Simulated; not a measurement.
# TiO2: the cost of one run

Computed with an electronic-structure code (DFT LDA, scalar-relativistic, plane waves, PAW, unless a step's input says otherwise).

19 further runs of the same task are left out: 1 for a known fault of the program, 1 that didn't finish, 17 set aside as unsound or not needed. Runs told in other sessions of the task aren't counted.

### 1 The structure to begin with

It takes space group P4_2/mnm (No. 136, tetragonal). The conventional cell has a = 4.549 Å, b = 4.549 Å, c = 2.917 Å, α = 90.00°, β = 90.00°, γ = 90.00°. Around Ti (site symmetry mmm) lie 6 O at 1.93 to 1.96 Å. O (site symmetry m2m) has 3 Ti at 1.93 to 1.96 Å in its first shell of neighbours.

Structure file:

```xyz
6
Lattice="4.5491 0.0000 0.0000 0.0000 4.5491 0.0000 0.0000 0.0000 2.9175" Properties=species:S:1:pos:R:3 pbc="T T T"
Ti    0.0000    0.0000    0.0000
Ti    2.2746    2.2746    1.4587
O     1.3827    1.3827    0.0000
O     0.8919    3.6572    1.4587
O     3.1664    3.1664    0.0000
O     3.6572    0.8919    1.4587
```

This cell was relaxed beforehand with the same method: volume 10.06 Å³/atom, gap on the mesh 1.86 eV.

### 2 What is varied

The energy is mapped over the lattice constants a and c of the conventional cell.

- lattice constant a (and b): 7 values from 4.231 to 4.868 Å
- lattice constant c: 7 values from 2.684 to 3.151 Å

Nothing else is relaxed (fractional coordinates fixed). Energies count from the relaxed crystal. Points are written as (first, second).

### 3 The run at (4.337 Å, 2.684 Å)

input.yaml reads:

```yaml
crystal:
  lattice:
    - [4.3368, 0.0, 0.0]
    - [0.0, 4.3368, 0.0]
    - [0.0, 0.0, 2.6841]
  atoms:
    - { symbol: Ti, position: [0.0, 0.0, 0.0] }
    - { symbol: Ti, position: [0.5, 0.5, 0.5] }
    - { symbol: O, position: [0.3039457556, 0.3039457556, 0.0] }
    - { symbol: O, position: [0.1960542444, 0.8039457556, 0.5] }
    - { symbol: O, position: [0.6960542444, 0.6960542444, 0.0] }
    - { symbol: O, position: [0.8039457556, 0.1960542444, 0.5] }
basis:
  ecutwfc: 520.0
kpoints:
  mp_grid: { grid: [6, 6, 10] }
hamiltonian:
  xc: lda
  pseudopotentials: { kind: paw, paw: { folder: soft_1 } }
scf:
  occupations: { method: gaussian, width: 0.05 }
output:
  forces: true
  stress: true
  eigenvalues: true
  write_density: true
  write_potential: true
  elf: true
  volumetric_format: npy
```

The run is started by

```bash
$ dft run input.yaml --threads 2 --pin off --max-ram 4096MiB --backend cpu --events-out ev --progress --plain --runs-dir out
```

**Question.** How long does this run take on 2 threads of Arm Neoverse N1, shared host, and how much memory does it need?

About 8.4 s, with a peak of 0.38 GiB.
